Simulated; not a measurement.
# Al2Cu: properties at the relaxed cell, part 3 of 4

This session takes Al2Cu and sets out to relax it again with other functionals.

DFT PBE, scalar-relativistic, plane waves, PAW. The steps go on from the part before. Steps at another level of theory say so in their titles or inputs.

## 4. The cell under LDA

Input file input.yaml:

```yaml
crystal:
  lattice:
    - [-2.0446280084, 2.0446280084, 2.8912313631]
    - [2.0446280084, -2.0446280084, 2.8912313631]
    - [2.0446280084, 2.0446280084, -2.8912313631]
  atoms:
    - { symbol: Al, position: [0.75, 0.25, 0.5] }
    - { symbol: Al, position: [0.25, 0.75, 0.5] }
    - { symbol: Cu, position: [0.5, 0.5, 0.0] }
basis:
  ecutwfc: 420
kpoints:
  mp_grid: { grid: [14, 14, 14] }
hamiltonian:
  xc: lda
scf:
  occupations: { method: gaussian, width: 0.1 }
output:
  forces: true
  stress: true
  eigenvalues: true
relax:
  adjacent_minimum: "off"
  f_tol: 0.005
  max_steps: 50
  cell: { stress_tol: 0.05 }
```

Started as:

```sh
> dft run input.yaml --threads 1 --pin off --max-ram 2560MiB --backend cpu --events-out ev --progress --plain --runs-dir out
```

Output:

```text
Warning: RAYON_NUM_THREADS=1 ignored (pool sized by the plan → 1); use --threads N
Engine: dft, x86_64-unknown-linux-gnu
Pseudopotentials: kind: paw
Pseudopotential: Al, paw, valence charge 3, recommended cutoff 420 eV (normal), Al.paw
Pseudopotential: Cu, paw, valence charge 19, recommended cutoff 420 eV (normal), Cu.paw
Functional definition: SPW92
  exchange = slater_x
  correlation = pw_c
Crystal: 3 atoms, lattice volume = 48.347 Å³
Basis set: ecut = 420 eV, 941 PW (Γ)
Bands: 17, of which v1, the nominal top of the filled ones, is band 13 counted from 1 (12 counted from 0)
Symmetry: 16 space group operations
Space group: I4/mmm (ITA 139), of the structure as read, at distance tolerance 3.6e-5 Å
k-points: 244 of 2744
Non-local potential: Al, projectors of the file, l = 0: 2, l = 1: 2, l = 2: 1
Non-local potential: Cu, projectors of the file, l = 0: 3, l = 1: 2, l = 2: 3, l = 3: 1
PAW form: soft (Blöchl's): semilocal exchange-correlation on the pseudo side does not see the compensation charge
PAW frozen core: Al, regenerated for the run's functional, and the local potential with it (the file was generated under x = pbe(κ = 0.804, μ = 0.2195149727645171), c = pbe(β = 0.06672455060314922))
PAW frozen core: Cu, regenerated for the run's functional, and the local potential with it (the file was generated under x = pbe(κ = 0.804, μ = 0.2195149727645171), c = pbe(β = 0.06672455060314922))
PAW one-centre angular grid: Al, 110 points (default); XC on 64 Gauss nodes
PAW one-centre angular grid: Cu, 590 points (default); XC on 64 Gauss nodes
Initial density: superposition of atomic densities (neutral atoms: chi_scale 0, normalization atom), corrected by the library's trained network
Initial wavefunctions: pseudopotential atomic-orbital guess
Functional: x = slater, c = lda
SCF iter   1: F=—  HF=-7582.070845 eV  |F-HF|=—  |Δ(HF+E_count)|=         —  Δρ=7.17e-3  dr2=1.04e-2  ethr=1.77e-3  ⟨swp⟩=5.2  Hψ=21030  notcnv=0
preconditioner: auto → Kerker (q_TF=auto, 2.444 Å⁻¹)  [metal: Δε(μ)=0.005 eV  Ē_g=8.288 eV  σ=0.100 eV  W_gap=0.03  n_scr=14 (ndim 8)  ℏωp=22.0 eV  f_vac=0.002  D(μ)=1.08/eV (n_scr^D=8)]
SCF iter   2: F=—  HF=-7582.068000 eV  |F-HF|=—  |Δ(HF+E_count)|=   2.84e-3  Δρ=2.49e-3  dr2=3.37e-3  ethr=4.16e-5  ⟨swp⟩=2.2  Hψ=8599  notcnv=0
SCF iter   3: F=—  HF=-7582.067604 eV  |F-HF|=—  |Δ(HF+E_count)|=   3.97e-4  Δρ=1.57e-3  dr2=1.01e-3  ethr=1.35e-5  ⟨swp⟩=1.0  Hψ=4109  notcnv=0
SCF iter   4: F=—  HF=-7582.067412 eV  |F-HF|=—  |Δ(HF+E_count)|=   1.92e-4  Δρ=5.36e-4  dr2=1.26e-4  ethr=4.06e-6  ⟨swp⟩=1.0  Hψ=4075  notcnv=0
SCF iter   5: F=—  HF=-7582.067382 eV  |F-HF|=—  |Δ(HF+E_count)|=   2.93e-5  Δρ=1.05e-4  dr2=4.18e-6  ethr=5.03e-7  ⟨swp⟩=1.2  Hψ=4422  notcnv=0
SCF iter   6: F=—  HF=-7582.067374 eV  |F-HF|=—  |Δ(HF+E_count)|=   8.30e-6  Δρ=1.31e-5  dr2=1.42e-7  ethr=1.67e-8  ⟨swp⟩=2.1  Hψ=5319  notcnv=0
SCF iter   7: F=-7582.067374 eV  HF=-7582.067374 eV  |F-HF|=3.03e-9  |Δ(HF+E_count)|=   6.33e-8  Δρ=4.85e-6  dr2=1.84e-8  ethr=4.00e-10  ⟨swp⟩=4.8  Hψ=14532  notcnv=0
SCF 1 converged in 7 iterations: F = -7582.067374 eV  dr2 = 1.84e-8
relax step   1: F+E_penalty+E_count = -7582.06737394 eV  Δ(F+E_penalty+E_count) = +0.000e0 eV  max|allowed force component| = 2.313e-18 eV/Å  Δτ_max = 0.0000 Å  P = -5.769 GPa  Ω = 48.347 Å³  (7 SCF iters, dr2 threshold 1.00e-7 eV, accepted)
Crystal: 3 atoms, lattice volume = 46.317 Å³
Basis set: ecut = 420 eV, 893 PW (Γ)
Initial density: handed on by an earlier stage of this run
Initial wavefunctions: those handed on with the density
iter 1 solved again at ethr=3.62e-4 eV; its pass at ethr=3.10e-3 eV (dr2=9.06e-2 eV) is discarded
SCF iter   1: F=—  HF=-7582.131926 eV  |F-HF|=—  |Δ(HF+E_count)|=         —  Δρ=1.62e-2  dr2=9.06e-2  ethr=3.62e-4  ⟨swp⟩=1.0  Hψ=23475  notcnv=0
preconditioner: auto → Kerker (q_TF=auto, 2.462 Å⁻¹)  [metal: Δε(μ)=0.041 eV  Ē_g=8.451 eV  σ=0.100 eV  W_gap=0.22  n_scr=14 (ndim 8)  ℏωp=22.5 eV  f_vac=0.000  D(μ)=1.02/eV (n_scr^D=8)]
SCF iter   2: F=—  HF=-7582.118911 eV  |F-HF|=—  |Δ(HF+E_count)|=   1.30e-2  Δρ=2.26e-3  dr2=2.86e-3  ethr=3.62e-4  ⟨swp⟩=2.0  Hψ=6521  notcnv=0
SCF iter   3: F=—  HF=-7582.117084 eV  |F-HF|=—  |Δ(HF+E_count)|=   1.83e-3  Δρ=2.13e-3  dr2=2.43e-3  ethr=1.14e-5  ⟨swp⟩=2.2  Hψ=6717  notcnv=0
SCF iter   4: F=—  HF=-7582.116686 eV  |F-HF|=—  |Δ(HF+E_count)|=   3.98e-4  Δρ=4.58e-4  dr2=6.27e-5  ethr=9.72e-6  ⟨swp⟩=2.3  Hψ=5364  notcnv=0
SCF iter   5: F=—  HF=-7582.116744 eV  |F-HF|=—  |Δ(HF+E_count)|=   5.76e-5  Δρ=7.60e-5  dr2=3.34e-6  ethr=2.51e-7  ⟨swp⟩=2.0  Hψ=6968  notcnv=0
SCF iter   6: F=—  HF=-7582.116744 eV  |F-HF|=—  |Δ(HF+E_count)|=   5.50e-7  Δρ=2.94e-5  dr2=6.61e-7  ethr=1.20e-9  ⟨swp⟩=5.6  Hψ=18164  notcnv=0
SCF iter   7: F=-7582.116744 eV  HF=-7582.116744 eV  |F-HF|=2.35e-8  |Δ(HF+E_count)|=   4.76e-8  Δρ=9.85e-6  dr2=5.27e-8  ethr=1.20e-9  ⟨swp⟩=4.0  Hψ=13273  notcnv=0
SCF 2 converged in 7 iterations: F = -7582.116744 eV  dr2 = 5.27e-8
relax step   2: F+E_penalty+E_count = -7582.11674417 eV  Δ(F+E_penalty+E_count) = -4.937e-2 eV  max|allowed force component| = 3.469e-18 eV/Å  Δτ_max = 0.0000 Å  P = -1.720 GPa  Ω = 46.317 Å³  energy of the carried Pulay correction = +8.869e-4 eV  (7 SCF iters, dr2 threshold 3.00e-7 eV, accepted)
Crystal: 3 atoms, lattice volume = 45.505 Å³
iter 1 solved again at ethr=6.30e-5 eV; its pass at ethr=3.10e-3 eV (dr2=1.58e-2 eV) is discarded
SCF iter   1: F=—  HF=-7582.123689 eV  |F-HF|=—  |Δ(HF+E_count)|=         —  Δρ=6.70e-3  dr2=1.52e-2  ethr=6.30e-5  ⟨swp⟩=1.0  Hψ=22436  notcnv=0
preconditioner: auto → Kerker (q_TF=auto, 2.469 Å⁻¹)  [metal: Δε(μ)=0.052 eV  Ē_g=8.637 eV  σ=0.100 eV  W_gap=0.28  n_scr=14 (ndim 8)  ℏωp=22.7 eV  f_vac=0.000  D(μ)=1.00/eV (n_scr^D=8)]
SCF iter   2: F=—  HF=-7582.121430 eV  |F-HF|=—  |Δ(HF+E_count)|=   2.26e-3  Δρ=9.27e-4  dr2=4.33e-4  ethr=6.08e-5  ⟨swp⟩=2.2  Hψ=5331  notcnv=0
SCF iter   3: F=—  HF=-7582.121109 eV  |F-HF|=—  |Δ(HF+E_count)|=   3.21e-4  Δρ=8.86e-4  dr2=4.13e-4  ethr=1.73e-6  ⟨swp⟩=2.4  Hψ=6928  notcnv=0
SCF iter   4: F=—  HF=-7582.121042 eV  |F-HF|=—  |Δ(HF+E_count)|=   6.70e-5  Δρ=2.07e-4  dr2=1.09e-5  ethr=1.65e-6  ⟨swp⟩=2.1  Hψ=5240  notcnv=0
SCF iter   5: F=—  HF=-7582.121057 eV  |F-HF|=—  |Δ(HF+E_count)|=   1.49e-5  Δρ=2.92e-5  dr2=5.65e-7  ethr=4.37e-8  ⟨swp⟩=2.0  Hψ=7002  notcnv=0
SCF iter   6: F=-7582.121057 eV  HF=-7582.121057 eV  |F-HF|=2.21e-8  |Δ(HF+E_count)|=   1.04e-7  Δρ=1.19e-5  dr2=1.18e-7  ethr=1.20e-9  ⟨swp⟩=4.2  Hψ=14070  notcnv=0
SCF 3 converged in 6 iterations: F = -7582.121057 eV  dr2 = 1.18e-7
relax step   3: F+E_penalty+E_count = -7582.12105721 eV  Δ(F+E_penalty+E_count) = -4.313e-3 eV  max|allowed force component| = 2.313e-18 eV/Å  Δτ_max = 0.0000 Å  P = +0.193 GPa  Ω = 45.505 Å³  energy of the carried Pulay correction = +1.252e-3 eV  (6 SCF iters, dr2 threshold 3.00e-7 eV, accepted)
Crystal: 3 atoms, lattice volume = 45.586 Å³
iter 1 solved again at ethr=6.23e-7 eV; its pass at ethr=3.10e-3 eV (dr2=1.56e-4 eV) is discarded
SCF iter   1: F=—  HF=-7582.121094 eV  |F-HF|=—  |Δ(HF+E_count)|=         —  Δρ=6.64e-4  dr2=1.51e-4  ethr=6.23e-7  ⟨swp⟩=1.0  Hψ=19225  notcnv=0
preconditioner: auto → Kerker (q_TF=auto, 2.468 Å⁻¹)  [metal: Δε(μ)=0.051 eV  Ē_g=8.683 eV  σ=0.100 eV  W_gap=0.28  n_scr=14 (ndim 8)  ℏωp=22.7 eV  f_vac=0.000  D(μ)=1.01/eV (n_scr^D=8)]
SCF iter   2: F=—  HF=-7582.121078 eV  |F-HF|=—  |Δ(HF+E_count)|=   1.55e-5  Δρ=9.02e-5  dr2=3.72e-6  ethr=6.04e-7  ⟨swp⟩=2.1  Hψ=5184  notcnv=0
SCF iter   3: F=—  HF=-7582.121068 eV  |F-HF|=—  |Δ(HF+E_count)|=   9.81e-6  Δρ=8.56e-5  dr2=3.96e-6  ethr=1.49e-8  ⟨swp⟩=2.6  Hψ=7292  notcnv=0
SCF iter   4: F=—  HF=-7582.121068 eV  |F-HF|=—  |Δ(HF+E_count)|=   6.51e-7  Δρ=2.09e-5  dr2=8.95e-8  ethr=1.49e-8  ⟨swp⟩=2.1  Hψ=5357  notcnv=0
iter 5 did not close the SCF: its close was put off for the readings that it lacked (scf_convergence_deferred on its scf_iter line)
SCF iter   5: F=-7582.121068 eV  HF=-7582.121068 eV  |F-HF|=1.48e-10  |Δ(HF+E_count)|=   1.36e-7  Δρ=2.31e-6  dr2=2.67e-9  ethr=3.58e-10  ⟨swp⟩=2.0  Hψ=7065  notcnv=0
SCF iter   6: F=-7582.121068 eV  HF=-7582.121068 eV  |F-HF|=1.36e-11  |Δ(HF+E_count)|=  5.47e-10  Δρ=7.25e-7  dr2=3.16e-10  ethr=1.07e-11  ⟨swp⟩=1.0  Hψ=11363  notcnv=0
SCF 4 converged in 6 iterations: F = -7582.121068 eV  dr2 = 3.16e-10
relax step   4: F+E_penalty+E_count = -7582.12106771 eV  Δ(F+E_penalty+E_count) = -1.051e-5 eV  max|allowed force component| = 1.850e-17 eV/Å  Δτ_max = 0.0000 Å  P = -0.005 GPa  Ω = 45.586 Å³  energy of the carried Pulay correction = +1.216e-3 eV  (6 SCF iters, dr2 threshold 9.30e-8 eV, accepted)
Initial wavefunctions: pseudopotential atomic-orbital guess (no wavefunctions were taken with the density)
iter 1 solved again at ethr=5.51e-8 eV; its pass at ethr=3.10e-3 eV (dr2=1.38e-5 eV) is discarded
SCF iter   1: F=—  HF=-7582.120134 eV  |F-HF|=—  |Δ(HF+E_count)|=         —  Δρ=8.07e-5  dr2=4.18e-7  ethr=5.51e-8  ⟨swp⟩=3.0  Hψ=31956  notcnv=0
preconditioner: auto → Kerker (q_TF=auto, 2.468 Å⁻¹)  [metal: Δε(μ)=0.052 eV  Ē_g=8.678 eV  σ=0.100 eV  W_gap=0.28  n_scr=14 (ndim 8)  ℏωp=22.7 eV  f_vac=0.000  D(μ)=1.01/eV (n_scr^D=8)]
SCF iter   2: F=—  HF=-7582.120136 eV  |F-HF|=—  |Δ(HF+E_count)|=   1.95e-6  Δρ=4.71e-5  dr2=1.87e-7  ethr=1.67e-9  ⟨swp⟩=1.1  Hψ=4164  notcnv=0
SCF iter   3: F=—  HF=-7582.120136 eV  |F-HF|=—  |Δ(HF+E_count)|=   4.97e-8  Δρ=1.17e-5  dr2=3.47e-8  ethr=7.49e-10  ⟨swp⟩=2.6  Hψ=5750  notcnv=0
SCF iter   4: F=—  HF=-7582.120136 eV  |F-HF|=—  |Δ(HF+E_count)|=   8.25e-9  Δρ=9.04e-7  dr2=1.16e-10  ethr=1.39e-10  ⟨swp⟩=2.1  Hψ=5786  notcnv=0
SCF iter   5: F=—  HF=-7582.120136 eV  |F-HF|=—  |Δ(HF+E_count)|=   1.19e-9  Δρ=7.34e-7  dr2=1.54e-10  ethr=1.00e-12  ⟨swp⟩=2.0  Hψ=7169  notcnv=0
SCF iter   6: F=-7582.120136 eV  HF=-7582.120136 eV  |F-HF|=1.00e-11  |Δ(HF+E_count)|=  4.55e-12  Δρ=1.12e-7  dr2=5.72e-12  ethr=1.00e-12  ⟨swp⟩=4.0  Hψ=17020  notcnv=0
SCF 5 converged in 6 iterations: F = -7582.120136 eV  dr2 = 5.72e-12
relax step   5: F+E_penalty+E_count = -7582.12013559 eV  Δ(F+E_penalty+E_count) = +9.321e-4 eV  max|allowed force component| = 1.850e-17 eV/Å  Δτ_max = 0.0000 Å  P = -0.038 GPa  Ω = 45.586 Å³  stress off target by 3.81e-2 GPa  SCF on the basis re-selected at this cell (its energy is not comparable with the rows above)  (6 SCF iters)
basis re-selected at this cell: Δ(F+E_penalty+E_count) = +9.321e-4 eV, ΔP = -0.033 GPa vs the last step (what re-selecting the basis moved, of the pressure what is left beyond the Pulay correction that the steps carried, after the strain that the cell walked since its last selection, with what the two solves' SCF thresholds leave and, on support functions, any second-order correction that the steps lacked; it is no measure of the basis error at this ecutwfc). The dense FFT grid was sized anew with the basis: this SCF ran on 27×27×27 points, the steps before it on 30×30×30, so part of this shift can come from that change (see relax.cell in the input reference). This SCF's stress stands 3.81e-2 GPa from its target on what of the cell is left free (relax.cell.stress_tol is 5.00e-2 GPa) and its largest allowed force component is 1.85e-17 eV/Å (relax.f_tol is 5.00e-3 eV/Å): within both
SCF converged after 6 iterations
Free energy (F): -7582.120136 eV
Harris-Foulkes:  -7582.120136 eV  (|F-HF|=1.00e-11)
Internal energy: -7582.115092 eV  (E = F + TS)
E sigma→0 (E₀):  -7582.117614 eV
Entropy (-TS):   -0.005043 eV (-1.681 meV/atom)
Fermi energy:    9.582439 eV
--- Per-component energies (eV) ---
  E_band       = -486.417474
  E_kinetic    = 348.680348
  E_local      = -5847.048932  (includes V_loc(G=0)·N_el)
  E_nonlocal   = 407.526641
  E_hartree    = 2614.434321
  E_xc         = -170.119798
  E_vxc        = -177.229884  (∫ρ·V_xc dr)
  E_paw        = -2472.831203  (= ΣΔE_a)
  E_vpaw       = -447.214718  (= ΣTr[D̂ρ^β])
  E_aug_tail   = 0.000212  (compensation charges beyond the density's cutoff)
  E_ewald      = -2463.317775
  E_core_change = 0.561093  (= ΣΔE_core)
  E_smearing   = -0.005043  (= −TS)
  E_closure    = -0.000000  (closes the sum)
  Σ components = -7582.120136   (vs F -7582.120136, Δ=0.00e0)
--- Forces (eV/Å), atoms counted from 1 ---
  atom   1  Al    -0.00000000     0.00000000     0.00000000
  atom   2  Al     0.00000000     0.00000000    -0.00000000
  atom   3  Cu    -0.00000000     0.00000000    -0.00000000
  max |Σ_I F_I| component: 5.55e-17 eV/Å
--- Stress (GPa, compression-positive) ---
       -0.038133      -0.000000      -0.000000
       -0.000000      -0.038133      -0.000000
       -0.000000      -0.000000      -0.038097
  P = ⅓ Tr σ = -0.0381 GPa (-0.381 kbar)
--- Band table (eV; the first three rows and the last of 244) ---
  k-point 0: bands = ["-103.5970", "-61.3895", "-61.3895", "-61.3895", "-0.9067", "4.8104", "4.8104", "4.8104", "5.4076", "5.4076", "12.4739", "12.4739", "12.4739", "12.6553", "12.6553", "12.6553", "14.0886"]
  k-point 1: bands = ["-103.5970", "-61.3895", "-61.3895", "-61.3895", "-0.8127", "4.7821", "4.8253", "4.8253", "5.3903", "5.4161", "11.3778", "11.3779", "12.1044", "12.2006", "13.8804", "13.8804", "14.7165"]
  k-point 2: bands = ["-103.5970", "-61.3895", "-61.3895", "-61.3895", "-0.5316", "4.7024", "4.8705", "4.8705", "5.3387", "5.4399", "10.3332", "10.3332", "11.1491", "11.5342", "13.6371", "15.2889", "15.2890"]
  k-point 243: bands = ["-103.5970", "-61.3897", "-61.3895", "-61.3895", "3.3131", "3.5336", "4.2314", "5.3355", "5.3355", "5.5801", "5.6974", "7.5421", "7.5421", "10.0617", "11.1140", "18.6779", "20.5036"]
--- Relaxed structure (4 steps of the walk, 4 accepted, 1 SCFs on fresh bases) ---
  F+E_penalty+E_count = -7582.12013559 eV   max|allowed force component| = 1.850e-17 eV/Å   (the final SCF, on the basis selected at the relaxed cell)
  cell:  # Å, volume = 45.5858 Å³
    - [-2.0048637926046484, 2.0048637926046484, 2.835304345133246]
    - [2.0048637926046484, -2.0048637926046484, 2.835304345133246]
    - [2.0048637926046484, 2.0048637926046484, -2.835304345133246]
  atoms:
    - { symbol: Al, position: [0.75, 0.25000000000000006, 0.5] }
    - { symbol: Al, position: [0.25000000000000006, 0.75, 0.5] }
    - { symbol: Cu, position: [0.5000000000000001, 0.5000000000000001, 7.476947356922236e-36] }
```

Run time: 42 s. Hardware: 1 thread of Intel Xeon Platinum 8488C (Sapphire Rapids), shared host; peak memory 0.53 GiB.

Relaxation path:

| step | energy from step 1 (eV/cell) | largest force component (eV/Å) | pressure (GPa) | volume (Å³) |
| --- | --- | --- | --- | --- |
| 1 | 0.0000 | 0.0000 | -5.77 | 48.35 |
| 2 | -0.0494 | 0.0000 | -1.72 | 46.32 |
| 3 | -0.0537 | 0.0000 | 0.19 | 45.51 |
| 4 | -0.0537 | 0.0000 | -0.01 | 45.59 |
| 5 | -0.0528 | 0.0000 | -0.04 | 45.59 |

Step 1 is the start. Step 5 repeats the geometry before it on a plane-wave basis chosen anew for that cell, so its energy need not be comparable with the rows above.

Lengths and angles in the start's conventional setting:

|  | before | after | change |
| --- | --- | --- | --- |
| a (Å) | 5.783 | 5.671 | -1.9 % |
| b (Å) | 5.783 | 5.671 | -1.9 % |
| c (Å) | 5.782 | 5.671 | -1.9 % |
| volume (Å³/atom) | 16.12 | 15.20 | -5.7 % |
| shortest distance (Å) | 2.504 | 2.455 | -1.9 % |
| space group (0.01 Å) | Fm-3m | Fm-3m | same |

(Continued in part 4 of 4.)
